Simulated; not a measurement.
# LiNbO3: properties at the relaxed cell, part 2 of 4

The task, for LiNbO3: compute bands, density of states and charges, locate the band edges and the effective masses, compute the optical spectrum and see how the gap depends on the functional.

DFT PBE, scalar-relativistic, plane waves, PAW. Steps at another level of theory say so in their titles or inputs.

### 4 Eigenvalues a small step from each edge

The input, input.yaml:

```yaml
crystal:
  lattice:
    - [2.5947509582, 1.4980801642, 4.6714922516]
    - [-2.5947509582, 1.4980801642, 4.6714922516]
    - [0.0, -2.9961603283, 4.6714922516]
  atoms:
    - { symbol: Li, position: [0.2816005589, 0.2816005589, 0.2816005589] }
    - { symbol: Li, position: [0.7816005589, 0.7816005589, 0.7816005589] }
    - { symbol: Nb, position: [0.000454885, 0.000454885, 0.000454885] }
    - { symbol: Nb, position: [0.500454885, 0.500454885, 0.500454885] }
    - { symbol: O, position: [0.1104436164, 0.3581702929, 0.7211456467] }
    - { symbol: O, position: [0.7211456467, 0.1104436164, 0.3581702929] }
    - { symbol: O, position: [0.3581702929, 0.7211456467, 0.1104436164] }
    - { symbol: O, position: [0.2211456467, 0.8581702929, 0.6104436164] }
    - { symbol: O, position: [0.8581702929, 0.6104436164, 0.2211456467] }
    - { symbol: O, position: [0.6104436164, 0.2211456467, 0.8581702929] }
basis:
  ecutwfc: 420
kpoints:
  mp_grid: { grid: [6, 6, 6] }
hamiltonian:
  xc: pbe
scf:
  occupations: { method: gaussian, width: 0.02 }
output:
  forces: false
  stress: false
  eigenvalues: true
  eigenstates:
    kpoints:
      - [-0.125, -0.125, -0.125]
      - [-0.116740651, -0.133259349, -0.125]
      - [-0.133259349, -0.116740651, -0.125]
      - [-0.120231463, -0.120231463, -0.134537075]
      - [-0.129768537, -0.129768537, -0.115462925]
      - [-0.110130178, -0.110130178, -0.110130178]
      - [-0.139869822, -0.139869822, -0.139869822]
      - [-0.115787893, -0.127468377, -0.13174373]
      - [-0.134212107, -0.122531623, -0.11825627]
      - [-0.108645207, -0.12032569, -0.114485448]
      - [-0.141354793, -0.12967431, -0.135514552]
      - [-0.111113583, -0.111113583, -0.121229178]
      - [-0.138886417, -0.138886417, -0.128770822]
      - [-0.108893251, -0.118430325, -0.121921137]
      - [-0.141106749, -0.131569675, -0.128078863]
      - [0.0, 0.380208, -0.385417]
      - [0.008259349, 0.371948651, -0.385417]
      - [-0.008259349, 0.388467349, -0.385417]
      - [0.004768537, 0.384976537, -0.394954075]
      - [-0.004768537, 0.375439463, -0.375879925]
      - [0.014869822, 0.395077822, -0.370547178]
      - [-0.014869822, 0.365338178, -0.400286822]
      - [0.009212107, 0.377739623, -0.39216073]
      - [-0.009212107, 0.382676377, -0.37867327]
      - [0.016354793, 0.38488231, -0.374902448]
      - [-0.016354793, 0.37553369, -0.395931552]
      - [0.013886417, 0.394094417, -0.381646178]
      - [-0.013886417, 0.366321583, -0.389187822]
      - [0.016106749, 0.386777675, -0.382338137]
      - [-0.016106749, 0.373638325, -0.388495863]
    e_range: [-5.033972, 5.033972]
checkpoint:
  read: start.run
  write: ck
  compress: false
  write_wavefunctions: false
  write_every: 100000
```

Started as:

```sh
$ dft run input.yaml --threads 4 --pin off --max-ram 10240MiB --backend cpu --events-out ev --progress --plain --runs-dir out
```

Log:

```text
Warning: checkpoint.read: basis.xc_grid differs: saved 2, current 1 (points along each axis for each point of the dense box; where the key is left out runs that use forces, runs that use the stress, dielectric runs by a finite field, finite-displacement phonons, runs of phonons.displacement_patterns under a GGA or a meta-GGA, phonons by method: dfpt, dielectric runs by the response, runs on support functions, runs on PAW files under a meta-GGA or a hybrid on one, runs at kind: all_electron or under a hybrid on a GGA, runs under a text's formulas of a gradient, and runs on PAW files that evaluate rPW86 or Becke's exchange or LYP's correlation can take a finer level, which can go by the root key accuracy; a number is taken as typed: the saved number, typed, holds this deck to the state's level, where the deck is accepted there); the SCF iterates at this deck's level from the saved density; a trajectory continued from that state goes on on another energy surface; basis.xc_grid: 2, typed and accepted, keeps it on the saved one
Warning: RAYON_NUM_THREADS=4 ignored (pool sized by the plan → 4); use --threads N
Engine: dft, aarch64-unknown-linux-gnu
Pseudopotentials: kind: paw
Pseudopotential: Li, paw, valence charge 3, recommended cutoff 420 eV (normal), Li.paw
Pseudopotential: Nb, paw, valence charge 13, recommended cutoff 420 eV (normal), Nb.paw
Pseudopotential: O, paw, valence charge 6, recommended cutoff 420 eV (normal), O.paw
Functional definition: PBE
  parameter kappa = 0.804
  parameter beta = 0.06672455060314922
  exchange = pbe_x(kappa = kappa, mu = beta*pi^2/3)
  correlation = pbe_c(beta = beta)
Crystal: 10 atoms, lattice volume = 108.953 Å³
Basis set: ecut = 420 eV, 2139 PW (Γ)
Bands: 44, of which v1, the nominal top of the filled ones, is band 34 counted from 1 (33 counted from 0)
Symmetry: 6 space group operations
Space group: R3c (ITA 161), of the structure as read, at distance tolerance 4.8e-5 Å
k-points: 32 of 216 (time reversal used)
Non-local potential: Li, projectors of the file, l = 0: 3, l = 1: 2, l = 2: 1
Non-local potential: Nb, projectors of the file, l = 0: 3, l = 1: 2, l = 2: 2, l = 3: 1
Non-local potential: O, projectors of the file, l = 0: 2, l = 1: 2, l = 2: 1
PAW form: soft (Blöchl's): semilocal exchange-correlation on the pseudo side does not see the compensation charge
PAW one-centre angular grid: Li, 110 points (default); XC on 64 Gauss nodes
PAW one-centre angular grid: Nb, 590 points (default); XC on 64 Gauss nodes
PAW one-centre angular grid: O, 110 points (default); XC on 64 Gauss nodes
Initial density: read from a saved state, or passed on in memory by an earlier SCF of this step, an earlier step, the calling program or the single point that the run made first
Initial wavefunctions: pseudopotential atomic-orbital guess
Functional: x = pbe(κ = 0.804, μ = 0.2195149727645171), c = pbe(β = 0.06672455060314922)
iter 1 solved again at ethr=1.89e-8 eV; its pass at ethr=3.10e-3 eV (dr2=1.29e-5 eV) is discarded
SCF iter   1: F=—  HF=-12929.481081 eV  |F-HF|=—  |Δ(HF+E_count)|=         —  Δρ=6.60e-6  dr2=4.80e-8  ethr=1.89e-8  ⟨swp⟩=3.5  Hψ=9568  notcnv=0
preconditioner: auto → Resta (q_TF=auto, 2.522 Å⁻¹)  ε∞=5.6  [insulator: Δε(μ)=3.569 eV  Ē_g=11.519 eV  σ=0.020 eV  W_gap=1.00  n_scr=26 (ndim 8)  ℏωp=24.6 eV  f_vac=0.021  D(μ)=0.00/eV (n_scr^D=0)  ε∞_Penn≈5.6]
SCF iter   2: F=-12929.481081 eV  HF=-12929.481081 eV  |F-HF|=2.37e-8  |Δ(HF+E_count)|=   1.63e-8  Δρ=3.75e-6  dr2=1.71e-8  ethr=7.06e-11  ⟨swp⟩=5.4  Hψ=3348  notcnv=0
SCF 1 converged in 2 iterations: F = -12929.481081 eV  dr2 = 1.71e-8
NSCF: frozen V_eff on 30 k-points
SCF converged after 2 iterations
Free energy (F): -12929.481081 eV
Harris-Foulkes:  -12929.481081 eV  (|F-HF|=2.37e-8)
Internal energy: -12929.481081 eV  (E = F + TS)
E sigma→0 (E₀):  -12929.481081 eV
Fermi energy:    8.715779 eV
--- Per-component energies (eV) ---
  E_band       = -543.907266
  E_kinetic    = 1882.979253
  E_local      = -4345.221559  (includes V_loc(G=0)·N_el)
  E_nonlocal   = 450.077911
  E_hartree    = 1469.546572
  E_xc         = -817.017040
  E_vxc        = -1020.370859  (∫ρ·V_xc dr)
  E_paw        = -7133.728102  (= ΣΔE_a)
  E_vpaw       = -450.477804  (= ΣTr[D̂ρ^β])
  E_aug_tail   = 0.014749  (compensation charges beyond the density's cutoff)
  E_ewald      = -4436.132864
  E_smearing   = -0.000000  (= −TS)
  E_closure    = 0.000000  (closes the sum)
  Σ components = -12929.481081   (vs F -12929.481081, Δ=0.00e0)
--- Band table (eV; the first three rows and the last of 32) ---
  k-point 0: bands = ["-47.2506", "-47.2375", "-35.7128", "-35.7105", "-23.5476", "-23.5476", "-23.4657", "-23.4053", "-23.4053", "-23.2977", "-9.9303", "-9.2744", "-9.2744", "-8.4570", "-8.2544", "-8.2544", "2.6379", "2.6379", "2.8211", "2.9017", "2.9017", "3.7454", "4.8727", "4.9432", "4.9432", "5.7429", "6.0122", "6.0122", "6.2300", "6.2313", "6.2313", "6.4329", "6.9278", "6.9278", "10.5143", "10.5143", "10.9729", "12.0095", "12.0095", "12.1413", "14.0731", "14.4019", "14.4019", "16.6551"]
  k-point 1: bands = ["-47.2497", "-47.2384", "-35.7127", "-35.7107", "-23.5397", "-23.5386", "-23.4543", "-23.4163", "-23.4154", "-23.3089", "-9.8275", "-9.2194", "-9.2172", "-8.5245", "-8.3544", "-8.3337", "2.5641", "2.6600", "2.9809", "3.1206", "3.1706", "3.8197", "4.5486", "4.6743", "4.7457", "5.6963", "5.7861", "6.0870", "6.1129", "6.4133", "6.4170", "6.4984", "6.8013", "6.8447", "10.5509", "10.5666", "10.9614", "11.8943", "12.1409", "12.1527", "14.3757", "14.3862", "14.5260", "16.5602"]
  k-point 2: bands = ["-47.2473", "-47.2407", "-35.7123", "-35.7111", "-23.5166", "-23.5135", "-23.4451", "-23.4425", "-23.4232", "-23.3395", "-9.5447", "-9.0725", "-9.0599", "-8.7380", "-8.5878", "-8.5375", "2.6852", "2.8541", "3.2299", "3.5766", "3.6740", "3.8902", "3.9181", "4.2847", "4.5353", "5.1358", "5.5049", "5.8319", "6.3593", "6.4352", "6.4680", "6.5877", "6.7071", "6.8401", "10.5654", "10.7962", "11.2765", "11.5430", "12.0530", "12.0799", "14.5597", "14.9093", "15.1561", "16.3594"]
  k-point 31: bands = ["-47.2440", "-47.2440", "-35.7117", "-35.7117", "-23.4777", "-23.4777", "-23.4777", "-23.4777", "-23.3844", "-23.3844", "-9.2319", "-9.2319", "-8.7892", "-8.7892", "-8.7892", "-8.7892", "3.5459", "3.5459", "3.5459", "3.5459", "3.7591", "3.7591", "4.3258", "4.3258", "4.3258", "4.3258", "4.7076", "4.7076", "6.3256", "6.3256", "6.6211", "6.6211", "6.6211", "6.6211", "11.4913", "11.4913", "11.6931", "11.6931", "11.6931", "11.6931", "15.3520", "15.3520", "15.3520", "15.3520"]
```

Run time: 5.6 s. Hardware: 4 threads of Arm Neoverse V2, shared host; peak memory 0.44 GiB.

The search puts the valence top at k = (-0.125, -0.125, -0.125) and the conduction bottom at (0.000, 0.380, -0.385), 3.53 eV apart.

Effective masses from the curvature, by central differences over 0.02 1/Å, in electron masses along Cartesian directions (n/a: flat, of the wrong sign, or not an extremum):

```csv
carrier,band,x,y,z,[110],[101],[011],[111]
hole,34,2.07,1.99,5.24,2.05,3.12,3.23,2.60
hole,33,1.21,1.22,5.24,1.23,1.82,1.85,1.59
electron,35,1.45,1.15,0.93,1.59,0.68,0.76,0.72
```

Spin-orbit coupling is left out. With atoms this heavy it splits and remixes the bands at the edges, so these masses, of holes above all, would change.

### 5 Dielectric function, independent particles

The input, input.yaml:

```yaml
crystal:
  lattice:
    - [2.5947509582, 1.4980801642, 4.6714922516]
    - [-2.5947509582, 1.4980801642, 4.6714922516]
    - [0.0, -2.9961603283, 4.6714922516]
  atoms:
    - { symbol: Li, position: [0.2816005589, 0.2816005589, 0.2816005589] }
    - { symbol: Li, position: [0.7816005589, 0.7816005589, 0.7816005589] }
    - { symbol: Nb, position: [0.000454885, 0.000454885, 0.000454885] }
    - { symbol: Nb, position: [0.500454885, 0.500454885, 0.500454885] }
    - { symbol: O, position: [0.1104436164, 0.3581702929, 0.7211456467] }
    - { symbol: O, position: [0.7211456467, 0.1104436164, 0.3581702929] }
    - { symbol: O, position: [0.3581702929, 0.7211456467, 0.1104436164] }
    - { symbol: O, position: [0.2211456467, 0.8581702929, 0.6104436164] }
    - { symbol: O, position: [0.8581702929, 0.6104436164, 0.2211456467] }
    - { symbol: O, position: [0.6104436164, 0.2211456467, 0.8581702929] }
basis:
  ecutwfc: 420
kpoints:
  mp_grid: { grid: [6, 6, 6] }
hamiltonian:
  xc: pbe
scf:
  occupations: { method: gaussian, width: 0.02 }
  n_extra_bands: 40
output:
  forces: false
  stress: false
  eigenvalues: true
  optics: { e_range: [0, 14], sigma: 0.1, nscf_kmesh: { grid: [9, 9, 9] } }
checkpoint:
  read: start.run
  write: ck
  compress: false
  write_wavefunctions: false
  write_every: 100000
```

Started as:

```sh
$ dft run input.yaml --threads 4 --pin off --max-ram 10240MiB --backend cpu --events-out ev --progress --plain --runs-dir out
```

Log:

```text
Warning: checkpoint.read: basis.xc_grid differs: saved 2, current 1 (points along each axis for each point of the dense box; where the key is left out runs that use forces, runs that use the stress, dielectric runs by a finite field, finite-displacement phonons, runs of phonons.displacement_patterns under a GGA or a meta-GGA, phonons by method: dfpt, dielectric runs by the response, runs on support functions, runs on PAW files under a meta-GGA or a hybrid on one, runs at kind: all_electron or under a hybrid on a GGA, runs under a text's formulas of a gradient, and runs on PAW files that evaluate rPW86 or Becke's exchange or LYP's correlation can take a finer level, which can go by the root key accuracy; a number is taken as typed: the saved number, typed, holds this deck to the state's level, where the deck is accepted there); the SCF iterates at this deck's level from the saved density; a trajectory continued from that state goes on on another energy surface; basis.xc_grid: 2, typed and accepted, keeps it on the saved one
Warning: RAYON_NUM_THREADS=4 ignored (pool sized by the plan → 4); use --threads N
scf.n_extra_bands = 40 over 34 filled bands (N_el = 68.0): the run solves 74 bands
[... 10 set-up lines as earlier in the session ...]
Crystal: 10 atoms, lattice volume = 108.953 Å³
Basis set: ecut = 420 eV, 2139 PW (Γ)
Bands: 74, of which v1, the nominal top of the filled ones, is band 34 counted from 1 (33 counted from 0)
[... 2 set-up lines as earlier in the session ...]
k-points: 32 of 216 (time reversal used)
[... 10 set-up lines as earlier in the session ...]
iter 1 solved again at ethr=1.46e-8 eV; its pass at ethr=3.10e-3 eV (dr2=9.93e-6 eV) is discarded
SCF iter   1: F=—  HF=-12929.481084 eV  |F-HF|=—  |Δ(HF+E_count)|=         —  Δρ=6.68e-6  dr2=4.91e-8  ethr=1.46e-8  ⟨swp⟩=6.2  Hψ=18775  notcnv=0  defer=1
preconditioner: auto → Resta (q_TF=auto, 2.522 Å⁻¹)  ε∞=2.4  [insulator: Δε(μ)=3.569 eV  Ē_g=20.627 eV  σ=0.020 eV  W_gap=1.00  n_scr=26 (ndim 8)  ℏωp=24.6 eV  f_vac=0.021  D(μ)=0.00/eV (n_scr^D=0)  ε∞_Penn≈2.4]
SCF iter   2: F=—  HF=-12929.481081 eV  |F-HF|=—  |Δ(HF+E_count)|=   2.83e-6  Δρ=4.12e-6  dr2=1.88e-8  ethr=7.22e-11  ⟨swp⟩=2.0  Hψ=3422  notcnv=0  defer=1
SCF iter   3: F=—  HF=-12929.481081 eV  |F-HF|=—  |Δ(HF+E_count)|=   1.45e-8  Δρ=2.46e-6  dr2=8.22e-9  ethr=2.76e-11  ⟨swp⟩=2.5  Hψ=2846  notcnv=0  defer=1
SCF iter   4: F=—  HF=-12929.481081 eV  |F-HF|=—  |Δ(HF+E_count)|=   1.04e-8  Δρ=4.50e-7  dr2=1.60e-10  ethr=1.21e-11  ⟨swp⟩=2.0  Hψ=2922  notcnv=0  defer=1
SCF iter   5: F=-12929.481081 eV  HF=-12929.481081 eV  |F-HF|=7.28e-12  |Δ(HF+E_count)|=  2.66e-10  Δρ=1.26e-7  dr2=7.92e-12  ethr=1.00e-12  ⟨swp⟩=4.0  Hψ=7010  notcnv=0
SCF 1 converged in 5 iterations: F = -12929.481081 eV  dr2 = 7.92e-12
NSCF: frozen V_eff on 85 k-points
Optics k sum: 0 of 85 k-points
[...]
NSCF: frozen V_eff on 1 k-points
NSCF: frozen V_eff on 1 k-points
NSCF: frozen V_eff on 1 k-points
NSCF: frozen V_eff on 1 k-points
NSCF: frozen V_eff on 1 k-points
NSCF: frozen V_eff on 1 k-points
SCF converged after 5 iterations
Free energy (F): -12929.481081 eV
Harris-Foulkes:  -12929.481081 eV  (|F-HF|=7.28e-12)
Internal energy: -12929.481081 eV  (E = F + TS)
E sigma→0 (E₀):  -12929.481081 eV
Fermi energy:    8.715801 eV
--- Per-component energies (eV) ---
  E_band       = -543.905369
  E_kinetic    = 1882.979158
  E_local      = -4345.221261  (includes V_loc(G=0)·N_el)
  E_nonlocal   = 450.077904
  E_hartree    = 1469.546405
  E_xc         = -817.017038
  E_vxc        = -1020.370853  (∫ρ·V_xc dr)
  E_paw        = -7133.728133  (= ΣΔE_a)
  E_vpaw       = -450.477926  (= ΣTr[D̂ρ^β])
  E_aug_tail   = 0.014749  (compensation charges beyond the density's cutoff)
  E_ewald      = -4436.132864
  E_smearing   = -0.000000  (= −TS)
  E_closure    = -0.000000  (closes the sum)
  Σ components = -12929.481081   (vs F -12929.481081, Δ=0.00e0)
--- Band table (eV; the first three rows and the last of 32) ---
  k-point 0: bands = ["-47.2505", "-47.2375", "-35.7127", "-35.7105", "-23.5476", "-23.5476", "-23.4657", "-23.4053", "-23.4053", "-23.2977", "-9.9303", "-9.2744", "-9.2744", "-8.4570", "-8.2543", "-8.2543", "2.6380", "2.6380", "2.8212", "2.9017", "2.9017", "3.7454", "4.8728", "4.9432", "4.9432", "5.7429", "6.0123", "6.0123", "6.2300", "6.2313", "6.2313", "6.4329", "6.9278", "6.9278", "10.5143", "10.5143", "10.9729", "12.0096", "12.0096", "12.1413", "14.0732", "14.4019", "14.4019", "16.6551", "16.6551", "17.2774", "19.6621", "19.8861", "19.8861", "20.0346", "20.5434", "20.5434", "21.4395", "21.6464", "21.6464", "23.4584", "23.4584", "23.9041", "24.4479", "25.0870", "26.4353", "26.4353", "27.5134", "28.5939", "29.0328", "29.0328", "29.5993", "29.5993", "30.5355", "31.2213", "31.2546", "31.2546", "32.2822", "32.2822"]
  k-point 1: bands = ["-47.2497", "-47.2383", "-35.7126", "-35.7106", "-23.5396", "-23.5385", "-23.4542", "-23.4162", "-23.4153", "-23.3089", "-9.8275", "-9.2194", "-9.2172", "-8.5245", "-8.3544", "-8.3337", "2.5641", "2.6600", "2.9810", "3.1206", "3.1706", "3.8197", "4.5487", "4.6743", "4.7457", "5.6963", "5.7861", "6.0871", "6.1130", "6.4133", "6.4170", "6.4985", "6.8013", "6.8447", "10.5509", "10.5666", "10.9614", "11.8943", "12.1409", "12.1527", "14.3757", "14.3863", "14.5260", "16.5603", "16.6022", "17.5462", "19.0443", "19.3705", "20.0581", "20.2153", "20.2741", "20.4682", "21.4782", "22.0080", "22.2824", "23.2777", "23.6377", "24.3734", "24.5535", "25.0687", "25.7678", "26.4912", "27.8881", "27.9267", "28.0647", "28.6284", "29.4903", "30.0856", "30.6429", "30.9105", "31.3410", "32.0713", "32.4048", "32.6238"]
  k-point 2: bands = ["-47.2472", "-47.2407", "-35.7122", "-35.7111", "-23.5166", "-23.5135", "-23.4451", "-23.4424", "-23.4232", "-23.3395", "-9.5446", "-9.0725", "-9.0598", "-8.7380", "-8.5878", "-8.5375", "2.6852", "2.8541", "3.2299", "3.5766", "3.6741", "3.8902", "3.9181", "4.2847", "4.5353", "5.1358", "5.5049", "5.8319", "6.3593", "6.4353", "6.4680", "6.5877", "6.7071", "6.8401", "10.5655", "10.7962", "11.2765", "11.5431", "12.0530", "12.0800", "14.5597", "14.9093", "15.1562", "16.3595", "16.3959", "17.8106", "18.3878", "18.7497", "19.4204", "20.0019", "20.6301", "20.6998", "21.8122", "22.6597", "23.0644", "23.2901", "23.8566", "23.9375", "24.8685", "25.0704", "25.7001", "26.1389", "27.1493", "27.2867", "27.9388", "28.4896", "29.5282", "29.6310", "31.0043", "31.1031", "31.8022", "31.8887", "32.7327", "33.1318"]
  k-point 31: bands = ["-47.2440", "-47.2440", "-35.7116", "-35.7116", "-23.4776", "-23.4776", "-23.4776", "-23.4776", "-23.3843", "-23.3843", "-9.2319", "-9.2319", "-8.7892", "-8.7892", "-8.7892", "-8.7892", "3.5459", "3.5459", "3.5459", "3.5459", "3.7591", "3.7591", "4.3258", "4.3258", "4.3258", "4.3258", "4.7076", "4.7076", "6.3257", "6.3257", "6.6211", "6.6211", "6.6211", "6.6211", "11.4914", "11.4914", "11.6932", "11.6932", "11.6932", "11.6932", "15.3520", "15.3520", "15.3520", "15.3520", "15.9684", "15.9684", "20.0526", "20.0526", "20.0526", "20.0526", "20.2832", "20.2832", "22.7517", "22.7517", "23.1926", "23.1926", "23.1926", "23.1926", "24.7133", "24.7133", "25.9506", "25.9506", "26.9139", "26.9139", "26.9139", "26.9139", "30.9121", "30.9121", "31.1943", "31.1943", "31.1943", "31.1943", "33.3518", "33.3518"]
```

Run time: 85 s. Hardware: 4 threads of Arm Neoverse V2, shared host; peak memory 2.4 GiB.

This is the independent-particle response: no local fields and no excitons. The solved bands cover transitions up to 12.0 eV in what follows. From optics.tsv, light polarised along z:

```
E (eV)     n     κ  reflectivity  α (10⁵ cm⁻¹)
   0.4  2.31  0.00          0.16          0.00
   0.8  2.33  0.00          0.16          0.00
   1.2  2.35  0.00          0.16          0.00
   1.6  2.38  0.00          0.17          0.00
   2.0  2.43  0.00          0.17          0.00
   2.4  2.49  0.00          0.18          0.00
   2.8  2.59  0.00          0.20          0.00
   3.2  2.74  0.00          0.22          0.00
   3.6  3.07  0.02          0.26          0.09
   4.0  3.66  0.60          0.34          2.42
   4.4  3.02  1.24          0.32          5.54
   4.8  2.80  1.27          0.30          6.19
   5.2  2.51  1.90          0.37         10.02
   5.6  1.98  1.67          0.32          9.48
   6.0  1.43  1.55          0.31          9.43
   6.4  1.25  1.10          0.20          7.15
   6.8  1.38  0.66          0.10          4.54
   7.2  1.75  0.47          0.10          3.42
   7.6  2.17  0.61          0.17          4.72
   8.0  2.27  1.12          0.24          9.08
   8.4  2.08  1.39          0.27         11.87
   8.8  1.67  1.44          0.27         12.82
   9.2  1.53  1.39          0.27         12.97
   9.6  1.37  1.41          0.28         13.70
  10.0  1.07  1.31          0.29         13.28
  10.4  1.00  1.08          0.23         11.37
  10.8  1.06  0.89          0.16          9.76
  11.2  1.20  0.87          0.14          9.86
  11.6  1.14  0.80          0.13          9.42
  12.0  1.14  0.84          0.14         10.21
```

[end of part 2 of 4]
